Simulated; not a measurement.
# BaTiO3: response to strain

Aim: deform BaTiO3 (equal xx and yy strain of +1 %) and compute stress, forces and field gradients with LAPW, PAW and all-electron datasets made for the crystal.

Computed with an electronic-structure code (DFT PBEsol, scalar-relativistic, unless a step's input says otherwise).

### 1 Starting point

It takes space group Amm2 (No. 38, orthorhombic). Conventional cell: a = 3.984 Å, b = 5.674 Å, c = 5.692 Å, α = 90.00°, β = 90.00°, γ = 90.00°. Ba (site symmetry mm2) has 12 O at 2.80 to 2.89 Å as nearest neighbours. Ti (site symmetry mm2) is surrounded by 6 O at 1.95 to 2.07 Å. O (site symmetry mm2) is surrounded by 2 Ti at 1.99 Å and 4 Ba at 2.80 to 2.89 Å. O (site symmetry m) has 2 Ti at 1.95 to 2.07 Å and 4 Ba at 2.82 to 2.84 Å as nearest neighbours.

As a file:

```xyz
5
Lattice="3.9841 0.0000 0.0000 0.0000 2.8371 2.8458 0.0000 -2.8371 2.8458" Properties=species:S:1:pos:R:3 pbc="T T T"
Ba    0.0000    0.0000    0.0000
Ti    1.9920    0.0000    2.8908
O     0.0000    0.0000    2.8008
O     1.9920   -1.3936    4.2579
O     1.9920    1.3936    4.2579
```

Atoms are numbered in the order of the input: Ba1, Ti2, O3, O4, O5.

### 2 The deformed structure

Space group Amm2 before, Amm2 after.

### 3 LAPW, all electrons

input.yaml

```yaml
crystal:
  lattice:
    - [4.023941, 0.0, 0.0]
    - [0.0, 2.8654205, 2.8458]
    - [0.0, -2.8654205, 2.8458]
  atoms:
    - { symbol: Ba, position: [0.0, 0.0, 0.0] }
    - { symbol: Ti, position: [0.5, 0.5079, 0.5079] }
    - { symbol: O, position: [0.0, 0.4921, 0.4921] }
    - { symbol: O, position: [0.5, 0.50251, 0.99371] }
    - { symbol: O, position: [0.5, 0.99371, 0.50251] }
kpoints:
  mp_grid: { grid: [8, 8, 8] }
  band_path:
    path:
      - [0.0, 0.0, 0.0]
      - [0.0, 0.5, -0.5]
      - [0.0, 0.503411947, -0.496588053]
      - [0.0, 0.496588053, 0.496588053]
      - [0.0, 0.0, 0.0]
      - [0.5, 0.0, 0.0]
      - [0.5, 0.496588053, 0.496588053]
      - [0.5, 0.503411947, -0.496588053]
      - [0.5, 0.5, -0.5]
    npoints: 5
scf:
  occupations: { method: fermi_dirac, width: 0.05 }
hamiltonian:
  xc: pbesol
  pseudopotentials: { kind: all_electron, lapw: { basis_error: 0.001 } }
output:
  forces: true
  stress: true
  eigenvalues: true
```

Command:

```
$ dft run input.yaml --threads 2 --pin off --max-ram 8192MiB --backend cpu --events-out ev --progress --plain --runs-dir out
```

Output, cut to the lines that bear on the results:

```text
LAPW: plane waves up to 10.277 Å⁻¹, error target 1.0e-3 eV per atom; small_component_spin mean_spin; O in spheres of 0.914 Å, 8 of its electrons in bands, Dirac shells []; Ti in spheres of 1.048 Å, 20 of its electrons in bands, Dirac shells []; Ba in spheres of 1.137 Å, 28 of its [...]
Pseudopotentials: kind: all_electron
Pseudopotential: Ba, LAPW, valence charge 28, Koelling and Harmon's equation, gaussian nucleus
Pseudopotential: Ti, LAPW, valence charge 20, Koelling and Harmon's equation, gaussian nucleus
Pseudopotential: O, LAPW, valence charge 8, Koelling and Harmon's equation, gaussian nucleus
Functional definition: PBEsol
[...]
Crystal: 5 atoms, lattice volume = 65.626 Å³
Basis set: ecut = 402.42384105435366 eV, 1213 PW (Γ), exchange–correlation at level 2
Bands: 44, of which v1, the nominal top of the filled ones, is band 36 counted from 1 (35 counted from 0)
Symmetry: 4 space group operations
Space group: Amm2 (ITA 38), of the structure as read, at distance tolerance 4.0e-5 Å
k-points: 105 of 512 (time reversal used)
[...]
SCF iter   1: F=—  HF=-250632.709022 eV  |F-HF|=—  |Δ(HF+E_count)|=         —  Δρ=1.30e-1  dr2=1.34e1  ethr=1.87e-2  ⟨swp⟩=2.0  Hψ=29963  notcnv=0
[...]
the basis was enlarged: its passes take 4.2 MiB over the memory plan, 2 of 2 planned eigensolver slots
[...]
SCF iter  14: F=-250626.694490 eV  HF=-250626.694490 eV  |F-HF|=3.20e-9  |Δ(HF+E_count)|=   1.79e-8  Δρ=2.07e-6  dr2=5.49e-9  ethr=1.13e-10  ⟨swp⟩=2.0  Hψ=14385  notcnv=0
[...]
NSCF: frozen V_eff on 41 k-points
SCF converged after 14 iterations
Free energy (F): -250626.694490 eV
[...]
E sigma→0 (E₀):  -250626.694490 eV
Fermi energy:    12.660687 eV
[...]
--- Forces (eV/Å), atoms counted from 1 ---
  atom   1  Ba     0.00000000     0.00000000     0.08357681
  atom   2  Ti     0.00000000     0.00000000     0.26909101
  atom   3  O      0.00000000     0.00000000     0.10802199
  atom   4  O      0.00000000     0.08364704    -0.23035172
  atom   5  O      0.00000000    -0.08364704    -0.23035172
[...]
--- Stress (GPa, compression-positive) ---
       -7.312294       0.000000       0.000000
        0.000000      -8.182461      -0.000000
        0.000000      -0.000000      -6.580757
  P = ⅓ Tr σ = -7.3585 GPa (-73.585 kbar)
--- Band table (eV; the first three rows and the last of 105) ---
[...]
```

It took 1.8 min on 2 threads of Intel Xeon Platinum 8488C (Sapphire Rapids), shared host; peak memory 1 GiB.


### 4 PAW with frozen cores

input.yaml

```yaml
crystal:
  lattice:
    - [4.023941, 0.0, 0.0]
    - [0.0, 2.8654205, 2.8458]
    - [0.0, -2.8654205, 2.8458]
  atoms:
    - { symbol: Ba, position: [0.0, 0.0, 0.0] }
    - { symbol: Ti, position: [0.5, 0.5079, 0.5079] }
    - { symbol: O, position: [0.0, 0.4921, 0.4921] }
    - { symbol: O, position: [0.5, 0.50251, 0.99371] }
    - { symbol: O, position: [0.5, 0.99371, 0.50251] }
kpoints:
  mp_grid: { grid: [8, 8, 8] }
scf:
  occupations: { method: fermi_dirac, width: 0.05 }
hamiltonian:
  xc: pbesol
  pseudopotentials: { kind: paw }
output:
  forces: true
  stress: true
  eigenvalues: true
  efg: { contact_densities: true }
```

Command:

```
$ dft run input.yaml --threads 2 --pin off --max-ram 8192MiB --backend cpu --events-out ev --progress --plain --runs-dir out
```

Output:

```text
Ba: output.efg is read without spin–orbit coupling, which moves field gradients at and beside such atoms by some per cent and up to a factor of two; PAW files take it under magnetization.noncollinear and magnetization.spin_orbit
Engine: dft
Pseudopotentials: kind: paw
Pseudopotential: Ba, paw, valence charge 10, recommended cutoff 420 eV (normal)
Pseudopotential: Ti, paw, valence charge 12, recommended cutoff 420 eV (normal)
Pseudopotential: O, paw, valence charge 6, recommended cutoff 420 eV (normal)
Functional definition: PBEsol
  exchange = pbesol_x
  correlation = pbesol_c
Crystal: 5 atoms, lattice volume = 65.626 Å³
Basis set: ecut = 420 eV, 1309 PW (Γ), exchange–correlation on 54×54×54 points (8 copies of the dense FFT grid, shifted against one another)
Bands: 25, of which v1, the nominal top of the filled ones, is band 20 counted from 1 (19 counted from 0)
Symmetry: 4 space group operations
Space group: Amm2 (ITA 38), of the structure as read, at distance tolerance 4.0e-5 Å
k-points: 105 of 512 (time reversal used)
Non-local potential: Ba, projectors of the file, l = 0: 3, l = 1: 2, l = 2: 2, l = 3: 2
Non-local potential: Ti, projectors of the file, l = 0: 3, l = 1: 2, l = 2: 3, l = 3: 1
Non-local potential: O, projectors of the file, l = 0: 2, l = 1: 2, l = 2: 1
PAW form: soft (Blöchl's): semilocal exchange-correlation on the pseudo side does not see the compensation charge
PAW frozen core: Ba, regenerated for the run's functional, and the local potential with it (the file was generated under x = pbe(κ = 0.804, μ = 0.2195149727645171), c = pbe(β = 0.06672455060314922))
PAW frozen core: Ti, regenerated for the run's functional, and the local potential with it (the file was generated under x = pbe(κ = 0.804, μ = 0.2195149727645171), c = pbe(β = 0.06672455060314922))
PAW frozen core: O, regenerated for the run's functional, and the local potential with it (the file was generated under x = pbe(κ = 0.804, μ = 0.2195149727645171), c = pbe(β = 0.06672455060314922))
PAW one-centre angular grid: Ba, 194 points (default); XC on 64 Gauss nodes
PAW one-centre angular grid: Ti, 590 points (default); XC on 64 Gauss nodes
PAW one-centre angular grid: O, 110 points (default); XC on 64 Gauss nodes
Initial density: superposition of atomic densities (neutral atoms: chi_scale 0, normalization atom), corrected by the library's trained network
Initial wavefunctions: pseudopotential atomic-orbital guess
Functional: x = pbesol(κ = 0.804, μ = 0.12345679012345678), c = pbesol(β = 0.046)
SCF iter   1: F=—  HF=-10027.429432 eV  |F-HF|=—  |Δ(HF+E_count)|=         —  Δρ=1.72e-2  dr2=1.70e-1  ethr=1.77e-3  ⟨swp⟩=6.0  Hψ=13027  notcnv=0
preconditioner: auto → Resta (q_TF=auto, 2.512 Å⁻¹)  ε∞=5.9  [insulator: Δε(μ)=1.585 eV  Ē_g=11.668 eV  σ=0.050 eV  W_gap=1.00  n_scr=18 (ndim 8)  ℏωp=25.9 eV  f_vac=0.000  D(μ)=0.00/eV (n_scr^D=0)  ε∞_Penn≈5.9]
SCF iter   2: F=—  HF=-10027.395626 eV  |F-HF|=—  |Δ(HF+E_count)|=   3.38e-2  Δρ=4.44e-3  dr2=1.59e-2  ethr=4.26e-4  ⟨swp⟩=2.6  Hψ=5031  notcnv=0  defer=69
SCF iter   3: F=—  HF=-10027.393772 eV  |F-HF|=—  |Δ(HF+E_count)|=   1.85e-3  Δρ=1.51e-3  dr2=1.91e-3  ethr=3.99e-5  ⟨swp⟩=2.3  Hψ=3431  notcnv=0  defer=70
SCF iter   4: F=—  HF=-10027.393539 eV  |F-HF|=—  |Δ(HF+E_count)|=   2.33e-4  Δρ=1.43e-4  dr2=1.48e-5  ethr=4.77e-6  ⟨swp⟩=1.9  Hψ=3337  notcnv=0  defer=70
SCF iter   5: F=—  HF=-10027.393248 eV  |F-HF|=—  |Δ(HF+E_count)|=   2.91e-4  Δρ=2.67e-5  dr2=4.67e-7  ethr=3.71e-8  ⟨swp⟩=2.1  Hψ=4503  notcnv=0  defer=70
SCF iter   6: F=-10027.393248 eV  HF=-10027.393248 eV  |F-HF|=1.87e-9  |Δ(HF+E_count)|=   1.89e-7  Δρ=7.05e-6  dr2=2.22e-8  ethr=2.50e-10  ⟨swp⟩=8.7  Hψ=14403  notcnv=0
SCF 1 converged in 6 iterations: F = -10027.393248 eV  dr2 = 2.22e-8
SCF converged after 6 iterations
Free energy (F): -10027.393248 eV
Harris-Foulkes:  -10027.393248 eV  (|F-HF|=1.87e-9)
Internal energy: -10027.393248 eV  (E = F + TS)
E sigma→0 (E₀):  -10027.393248 eV
Fermi energy:    10.753603 eV
--- Per-component energies (eV) ---
  E_band       = -157.298720
  E_kinetic    = 963.975712
  E_local      = -2120.846402  (includes V_loc(G=0)·N_el)
  E_nonlocal   = 206.636663
  E_hartree    = 821.710182
  E_xc         = -485.182367
  E_vxc        = -541.668228  (∫ρ·V_xc dr)
  E_paw        = -6616.178755  (= ΣΔE_a)
  E_vpaw       = -308.827608  (= ΣTr[D̂ρ^β])
  E_aug_tail   = 0.007348  (compensation charges beyond the density's cutoff)
  E_ewald      = -2797.912312
  E_core_change = 0.396681  (= ΣΔE_core)
  E_smearing   = -0.000000  (= −TS)
  E_closure    = -0.000000  (closes the sum)
  Σ components = -10027.393248   (vs F -10027.393248, Δ=0.00e0)
--- Forces (eV/Å), atoms counted from 1 ---
  atom   1  Ba     0.00000000     0.00000000     0.08361496
  atom   2  Ti     0.00000000     0.00000000     0.26531864
  atom   3  O      0.00000000     0.00000000     0.10827643
  atom   4  O     -0.00000000     0.08192328    -0.22861180
  atom   5  O      0.00000000    -0.08192328    -0.22861180
  max |Σ_I F_I| component: 1.36e-5 eV/Å
--- Stress (GPa, compression-positive) ---
       -7.328085       0.000000       0.000000
        0.000000      -8.195599      -0.000000
        0.000000      -0.000000      -6.593574
  P = ⅓ Tr σ = -7.3724 GPa (-73.724 kbar)
--- PAW observables at the nuclei: V_zz in 10²¹ V/m², potentials from the cell's mean, atoms counted from 1 ---
  atom   1  Ba V_zz =    -0.544540   η = 0.4871   by run symmetry: allowed
            electrostatic potential = -9627.492866 V   contact ρ = 2062632.851973 e/Å³
  atom   2  Ti V_zz =    +0.259828   η = 0.3147   by run symmetry: allowed
            electrostatic potential = -2529.351802 V   contact ρ = 56644.231030 e/Å³
  atom   3  O  V_zz =    +2.631151   η = 0.0187   by run symmetry: allowed
            electrostatic potential = -627.074140 V   contact ρ = 2143.934544 e/Å³
  atom   4  O  V_zz =    +2.473475   η = 0.0042   by run symmetry: allowed
            electrostatic potential = -627.064067 V   contact ρ = 2143.977106 e/Å³
  atom   5  O  V_zz =    +2.473475   η = 0.0042   by run symmetry: allowed
            electrostatic potential = -627.064067 V   contact ρ = 2143.977106 e/Å³
--- Band table (eV; the first three rows and the last of 105) ---
  k-point 0: bands = ["-46.5065", "-22.8375", "-22.8318", "-22.8278", "-14.8156", "-6.8813", "-6.1948", "-6.1885", "-0.0159", "0.0028", "0.0047", "7.5176", "7.5434", "7.5655", "8.7064", "8.7155", "8.7285", "9.6118", "9.6548", "9.6778", "11.6193", "11.6385", "11.6847", "13.7429", "13.7586"]
  k-point 1: bands = ["-46.5064", "-22.8425", "-22.8334", "-22.8275", "-14.7999", "-6.8863", "-6.1927", "-6.1771", "0.0150", "0.0256", "0.0551", "7.2910", "7.5045", "7.5047", "8.5040", "8.5503", "8.6408", "9.2859", "9.5138", "9.5712", "11.6654", "11.9267", "11.9478", "13.7547", "14.1565"]
  k-point 2: bands = ["-46.5061", "-22.8583", "-22.8334", "-22.8269", "-14.7617", "-6.9406", "-6.1763", "-6.1105", "0.0726", "0.0819", "0.1933", "6.7075", "7.3742", "7.3762", "8.1830", "8.2564", "8.3890", "8.6202", "9.3235", "9.3686", "11.7089", "12.5315", "12.5496", "13.7553", "14.8980"]
  k-point 104: bands = ["-46.5042", "-22.8781", "-22.8732", "-22.8708", "-14.5721", "-5.9925", "-5.9757", "-5.9723", "-0.7042", "-0.6892", "-0.6837", "5.3885", "6.0999", "6.1064", "7.4423", "7.4758", "7.4930", "9.8122", "9.8225", "9.8413", "13.9180", "13.9406", "13.9562", "16.3972", "16.4709"]
```

Wall time 7.1 s (2 threads of Intel Xeon Platinum 8488C (Sapphire Rapids), shared host); peak memory 0.51 GiB.

Result: pressure -7.37 GPa; gap on the k mesh 1.78 eV; largest force 0.265 eV/Å; Vzz Ba1 -0.54 (η = 0.49), Ti2 0.26 (η = 0.31), O3 2.63 (η = 0.02), O4 2.47 (η = 0.00) (10²¹ V/m²).

[end of part 1 of 2]
